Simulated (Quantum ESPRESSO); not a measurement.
# CaCu2P2 (I4/mmm) in Quantum ESPRESSO: tuning ranks

Aim: find the choice of ranks that runs CaCu2P2 fastest, at r2SCAN. This setting moves, with any that are tied to it; all else stays.

All numbers are computed with Quantum ESPRESSO 7.5; they aren't measurements. Logs are shortened: lines on timing, memory, paths and dates and some standing lists are left out, and cuts for length are marked.

## 1. The structure

Symmetry: I4/mmm, No. 139, tetragonal system. The conventional cell has a = 4.006 Å, b = 4.006 Å, c = 9.673 Å, α = 90.00°, β = 90.00°, γ = 90.00°. Around Cu (site symmetry -4m2) lie 4 P at 2.37 Å. Around Ca (site symmetry 4/mmm) lie 8 P at 3.06 Å and 8 Cu at 3.14 Å. Around P (site symmetry 4mm) lie 1 P at 2.30 Å and 4 Cu at 2.37 Å.

The cell comes from a database or a generator and needn't be the stable form of this composition.

## 2. With ranks 56

pw.in reads:

```
&CONTROL
  calculation = 'scf'
  prefix = 'pwscf'
  outdir = './tmp'
  pseudo_dir = './pseudo'
  tprnfor = .true.
  tstress = .true.
  disk_io = 'nowf'
/
&SYSTEM
  ibrav = 0
  nat = 5
  ntyp = 3
  ecutwfc = 88
  nbnd = 39
  input_dft = 'r2scan'
  occupations = 'smearing'
  smearing = 'mv'
  degauss = 0.00734986
  nosym = .true.
/
&ELECTRONS
  conv_thr = 1d-08
  electron_maxstep = 80
  mixing_beta = 0.5
/
ATOMIC_SPECIES
Cu    63.5460 Cu_ONCV_PBE-1.2.upf
Ca    40.0780 Ca_ONCV_PBE-1.2.upf
P     30.9738 P_ONCV_PBE-1.2.upf
CELL_PARAMETERS angstrom
  -2.0032456087    2.0032456087    4.8364948505
   2.0032456087   -2.0032456087    4.8364948505
   2.0032456087    2.0032456087   -4.8364948505
ATOMIC_POSITIONS crystal
Cu     0.2500000000    0.7500000000    0.5000000000
Cu     0.7500000000    0.2500000000    0.5000000000
Ca     0.0000000000    0.0000000000    0.0000000000
P      0.3812211500    0.3812211500    0.0000000000
P      0.6187788500    0.6187788500    0.0000000000
K_POINTS automatic
4 4 4 0 0 0
```

Potentials or basis: SG15 PBE 1.2.

The run is started by

```bash
$ OMP_NUM_THREADS=1 mpirun -n 56 pw.x -nk 2 -in pw.in > pw.out
```

It took 52 s on 56 MPI ranks of Arm Neoverse N1, host not shared; peak memory 3.4 GiB.

The run converged. Its results:

```
Free energy            : -11305.3221 eV
Pressure               : 0.4 GPa
Largest force          : 0.162 eV/Å
Band gap on the k mesh : none (metal or under the smearing width)
```

## 3. With ranks 48

pw.in is that of step 2.

Potentials or basis: SG15 PBE 1.2.

The run is started by

```bash
$ OMP_NUM_THREADS=1 mpirun -n 48 pw.x -nk 2 -in pw.in > pw.out
```

It took 51 s on 48 MPI ranks of Arm Neoverse N1, host not shared; peak memory 2.9 GiB.

The run converged. Its results:

```yaml
Free_energy: -11305.3221 eV
Pressure: 0.4 GPa
Largest_force: 0.162 eV/Å
Band_gap_on_the_k_mesh: none (metal or under the smearing width)
```

## 4. With ranks 28

pw.in is that of step 3.

The run is started by

```bash
$ OMP_NUM_THREADS=1 mpirun -n 28 pw.x -nk 2 -in pw.in > pw.out
```

Run time: 78 s. Hardware: 28 MPI ranks of Arm Neoverse N1, host not shared; peak memory 1.7 GiB.

The run converged. Its results:

- Free energy: -11305.3221 eV
- Pressure: 0.4 GPa
- Largest force: 0.162 eV/Å
- Band gap on the k mesh: none (metal or under the smearing width)

## 5. With ranks 16

pw.in is that of step 4.

The run is started by

```bash
$ OMP_NUM_THREADS=1 mpirun -n 16 pw.x -nk 2 -in pw.in > pw.out
```

It took 1.9 min on 16 MPI ranks of Arm Neoverse N1, host not shared; peak memory 1.1 GiB.

It converged, with:

```yaml
Free_energy: -11305.3221 eV
Pressure: 0.4 GPa
Largest_force: 0.162 eV/Å
Band_gap_on_the_k_mesh: none (metal or under the smearing width)
```

## 6. With ranks 8

pw.in is that of step 5.

Potentials or basis: SG15 PBE 1.2.

The run is started by

```bash
$ OMP_NUM_THREADS=1 mpirun -n 8 pw.x -nk 2 -in pw.in > pw.out
```

It took 3.5 min on 8 MPI ranks of Arm Neoverse N1, host not shared; peak memory 0.72 GiB.

The run converged. Its results:

| Quantity | Value |
| --- | --- |
| Free energy | -11305.3221 eV |
| Pressure | 0.4 GPa |
| Largest force | 0.162 eV/Å |
| Band gap on the k mesh | none (metal or under the smearing width) |

## 7. With ranks 4

pw.in is that of step 6.

The run is started by

```bash
$ OMP_NUM_THREADS=1 mpirun -n 4 pw.x -nk 2 -in pw.in > pw.out
```

It took 6.8 min on 4 MPI ranks of Arm Neoverse N1, host not shared; peak memory 0.6 GiB.

It converged, with:

```yaml
Free_energy: -11305.3221 eV
Pressure: 0.4 GPa
Largest_force: 0.162 eV/Å
Band_gap_on_the_k_mesh: none (metal or under the smearing width)
```

## 8. With ranks 2

pw.in is that of step 7.

Potentials or basis: SG15 PBE 1.2.

The run is started by

```bash
$ OMP_NUM_THREADS=1 mpirun -n 2 pw.x -nk 2 -in pw.in > pw.out
```

pw.out:

```text
This program is part of the open-source Quantum ESPRESSO suite
     for quantum simulation of materials; please cite
         "P. Giannozzi et al., J. Phys.:Condens. Matter 21 395502 (2009);
         "P. Giannozzi et al., J. Phys.:Condens. Matter 29 465901 (2017);
         "P. Giannozzi et al., J. Chem. Phys. 152 154105 (2020);
     in publications or presentations arising from this work. More details at

     IMPORTANT: XC functional enforced from input :
     Exchange-correlation= R2SCAN
                           (   0   0   0   0   0 497 498)
     Any further DFT definition will be discarded
     Please, verify this is what you really want

     K-points division:     npool     =       2
     Subspace diagonalization in iterative solution of the eigenvalue problem:
     a serial algorithm will be used

     G-vector sticks info
     --------------------
     sticks:   dense  smooth     PW     G-vecs:    dense   smooth      PW
     Sum        2741    2741    873                58479    58479   10547

     Using Slab Decomposition

     bravais-lattice index     =            0
     lattice parameter (alat)  =      10.5922  a.u.
     unit-cell volume          =     523.9088 (a.u.)^3
     number of atoms/cell      =            5
     number of atomic types    =            3
     number of electrons       =        58.00
     number of Kohn-Sham states=           39
     kinetic-energy cutoff     =      88.0000  Ry
     charge density cutoff     =     352.0000  Ry
     scf convergence threshold =      1.0E-08
     mixing beta               =       0.5000
     number of iterations used =            8  plain     mixing
     Exchange-correlation= R2SCAN
                           (   0   0   0   0   0 497 498)

     celldm(1)=  10.592192  celldm(2)=   0.000000  celldm(3)=   0.000000
     celldm(4)=   0.000000  celldm(5)=   0.000000  celldm(6)=   0.000000

     crystal axes: (cart. coord. in units of alat)
               a(1) = (  -0.357394   0.357394   0.862867 )
               a(2) = (   0.357394  -0.357394   0.862867 )
               a(3) = (   0.357394   0.357394  -0.862867 )

     reciprocal axes: (cart. coord. in units 2 pi/alat)
               b(1) = ( -0.000000  1.399016  0.579464 )
               b(2) = (  1.399016 -0.000000  0.579464 )
               b(3) = (  1.399016  1.399016  0.000000 )

     PseudoPot. # 1 for Cu read from file:
     Cu_ONCV_PBE-1.2.upf
     Pseudo is Norm-conserving, Zval = 19.0
     Generated using ONCVPSP code by D. R. Hamann
     Using radial grid of  602 points,  6 beta functions with:
                l(1) =   0
                l(2) =   0
                l(3) =   1
                l(4) =   1
                l(5) =   2
                l(6) =   2

     PseudoPot. # 2 for Ca read from file:
     Ca_ONCV_PBE-1.2.upf
     Pseudo is Norm-conserving, Zval = 10.0
[... 36 lines left out ...]
                       cart. coord. in units 2pi/alat
        k(    1) = (   0.0000000   0.0000000   0.0000000), wk =   0.0312500
        k(    2) = (   0.3497541   0.3497541   0.0000000), wk =   0.0625000
        k(    3) = (  -0.6995082  -0.6995082   0.0000000), wk =   0.0312500
        k(    4) = (   0.3497541  -0.0000000   0.1448659), wk =   0.0625000
        k(    5) = (   0.6995082   0.3497541   0.1448659), wk =   0.0625000
        k(    6) = (  -0.3497541  -0.6995082   0.1448659), wk =   0.0625000
[... 28 lines left out ...]
        k(   35) = (  -0.3497541  -0.3497541  -0.5794637), wk =   0.0625000
        k(   36) = (  -1.3990163  -1.3990163  -0.5794637), wk =   0.0312500

     Dense  grid:    58479 G-vectors     FFT dimensions: (  64,  64,  64)

     WARNING: libxc functional with ID  497 depends
      on external parameters: check the user_guide of
      QE if you need to modify them or to check their
      default values.

     WARNING: libxc functional with ID  498 depends
      on external parameters: check the user_guide of
      QE if you need to modify them or to check their
      default values.

     Initial potential from superposition of free atoms

     starting charge      57.6980, renormalised to      58.0000
     Starting wfcs are random

     Self-consistent Calculation

     iteration #  1     ecut=    88.00 Ry     beta= 0.50
     Davidson diagonalization with overlap
     ethr =  1.00E-02,  avg # of iterations = 13.1

     total energy              =    -830.83867831 Ry
     estimated scf accuracy    <     413.75191130 Ry
[... 92 lines left out ...]
     iteration # 15     ecut=    88.00 Ry     beta= 0.50
     Davidson diagonalization with overlap
     ethr =  4.90E-11,  avg # of iterations =  1.0

     End of self-consistent calculation

          k = 0.0000 0.0000 0.0000 (  7339 PWs)   bands (ev):

  -104.3183-104.3163 -60.5751 -60.5751 -60.5615 -60.5599 -60.5599 -60.5586
   -30.3835 -10.4351 -10.3760 -10.3760  -1.5797   2.3595   5.0581   7.4527
     7.4527   8.1893   8.3506   8.6045   8.6045   9.1542   9.1673   9.3892
     9.8398  10.1519  10.1519  11.7467  11.7467  13.0143  15.1675  15.2812
    15.4632  16.4182  17.1041  18.2229  18.2229  19.5682  21.0600
[... 11 lines left out ...]
  -104.3173-104.3173 -60.5767 -60.5767 -60.5601 -60.5601 -60.5586 -60.5586
   -30.3757 -10.4443 -10.4413 -10.4171  -0.4005   2.2453   5.7355   6.2299
     7.1225   7.6085   8.4086   8.5628   8.5937   8.7957   8.8065   9.2269
     9.2385   9.3350  10.0644  10.2597  10.2907  13.2908  15.6174  15.6256
    17.4464  17.7768  18.0173  18.2160  18.6739  19.3784  20.6483

          k = 0.3498-0.0000 0.1449 (  7303 PWs)   bands (ev):

  -104.3180-104.3165 -60.5729 -60.5729 -60.5622 -60.5621 -60.5611 -60.5591
   -30.3814 -10.4319 -10.4241 -10.3706  -1.1448   2.0015   5.5789   6.9521
     7.4529   8.0606   8.3379   8.3939   8.5140   9.0189   9.1923   9.2051
     9.3226   9.5053  10.7985  10.8893  11.8264  14.2445  14.8495  16.0029
    17.1885  17.2156  17.2951  17.4337  18.2238  19.3982  19.4742
[... 11 lines left out ...]
  -104.3173-104.3173 -60.5740 -60.5740 -60.5612 -60.5612 -60.5601 -60.5601
   -30.3776 -10.4575 -10.4223 -10.4042  -0.4885   1.8843   5.7638   6.5376
     7.0913   7.7189   8.2539   8.5721   8.7487   8.7667   8.8416   9.0921
     9.1196   9.7319  10.1249  10.6922  10.9749  13.6233  15.6215  16.2242
    17.0157  17.0960  17.6408  18.1038  18.8698  19.0111  19.5119

          k = 0.0000-0.3498 0.1449 (  7303 PWs)   bands (ev):

  -104.3180-104.3165 -60.5729 -60.5729 -60.5622 -60.5621 -60.5611 -60.5591
   -30.3814 -10.4319 -10.4241 -10.3706  -1.1448   2.0015   5.5789   6.9521
     7.4529   8.0606   8.3379   8.3939   8.5140   9.0189   9.1923   9.2051
     9.3226   9.5053  10.7985  10.8893  11.8264  14.2445  14.8495  16.0029
    17.1885  17.2156  17.2951  17.4337  18.2238  19.3982  19.4742
[... 227 lines left out ...]
  -104.3183-104.3163 -60.5751 -60.5751 -60.5615 -60.5599 -60.5599 -60.5586
   -30.3832 -10.4485 -10.3763 -10.3763  -0.7038   0.3709   6.4433   7.7412
     7.7412   8.0682   8.0682   8.2065   8.3324   8.9274   9.3922   9.8377
     9.8377   9.8398  11.0480  12.8726  13.3695  13.7409  13.7409  14.0098
    16.3639  16.8017  17.0206  17.0206  17.3907  17.3908  17.8831

     the Fermi energy is    13.2407 ev

!    total energy              =    -830.92585103 Ry
     estimated scf accuracy    <          7.8E-10 Ry
     smearing contrib. (-TS)   =      -0.00049358 Ry
     internal energy E=F+TS    =    -830.92535745 Ry

     The total energy is F=E-TS. E is the sum of the following terms:
     one-electron contribution =    -624.09961567 Ry
     hartree contribution      =     335.27401628 Ry
     xc contribution           =     -87.38179545 Ry
     ewald contribution        =    -454.71796260 Ry

     convergence has been achieved in  15 iterations

     Forces acting on atoms (cartesian axes, Ry/au):

     atom    1 type  1   force =    -0.00000005   -0.00000001   -0.00000023
     atom    2 type  1   force =     0.00000009   -0.00000002   -0.00000009
     atom    3 type  2   force =    -0.00000008   -0.00000004    0.00000009
     atom    4 type  3   force =     0.00000003    0.00000014    0.00629286
     atom    5 type  3   force =    -0.00000000   -0.00000008   -0.00629262

     Total force =     0.008899     Total SCF correction =     0.000005

     Computing stress (Cartesian axis) and pressure

          total   stress  (Ry/bohr**3)                   (kbar)     P=        3.57
   0.00002137  -0.00000000  -0.00000000            3.14       -0.00       -0.00
  -0.00000000   0.00002137  -0.00000000           -0.00        3.14       -0.00
  -0.00000000  -0.00000000   0.00003008           -0.00       -0.00        4.42

=------------------------------------------------------------------------------=
   JOB DONE.
=------------------------------------------------------------------------------=
```

It took 15 min on 2 MPI ranks of Arm Neoverse N1, host not shared; peak memory 0.5 GiB.

Results:

- Free energy: -11305.3221 eV
- Pressure: 0.4 GPa
- Largest force: 0.162 eV/Å
- Band gap on the k mesh: none (metal or under the smearing width)

## 9. With ranks 1

pw.in is that of step 8.

Potentials or basis: SG15 PBE 1.2.

The run is started by

```bash
$ OMP_NUM_THREADS=1 mpirun -n 1 pw.x -in pw.in > pw.out
```


The run was cut off at its time limit.

## 10. Summary

| ranks | energy less the last converged row (meV/atom) | SCF cycles | wall time (s) |
| --- | --- | --- | --- |
| 56 | 0.00 | 15 | 52 |
| 48 | 0.00 | 15 | 51 |
| 28 | 0.00 | 15 | 78 |
| 16 | 0.00 | 15 | 110 |
| 8 | 0.00 | 15 | 210 |
| 4 | 0.00 | 15 | 410 |
| 2 | 0.00 | 15 | 890 |
| 1 | timed out after 710 s | - | - |

Fastest here: 48 (51 s), level within noise with 56; slowest of those that converged: 2 (890 s). These are single runs, one after another on one machine, so differences under about a fifth mean little.

Caveats: all runs use coarse meshes; the potentials were made for another functional, which shifts forces and pressure.
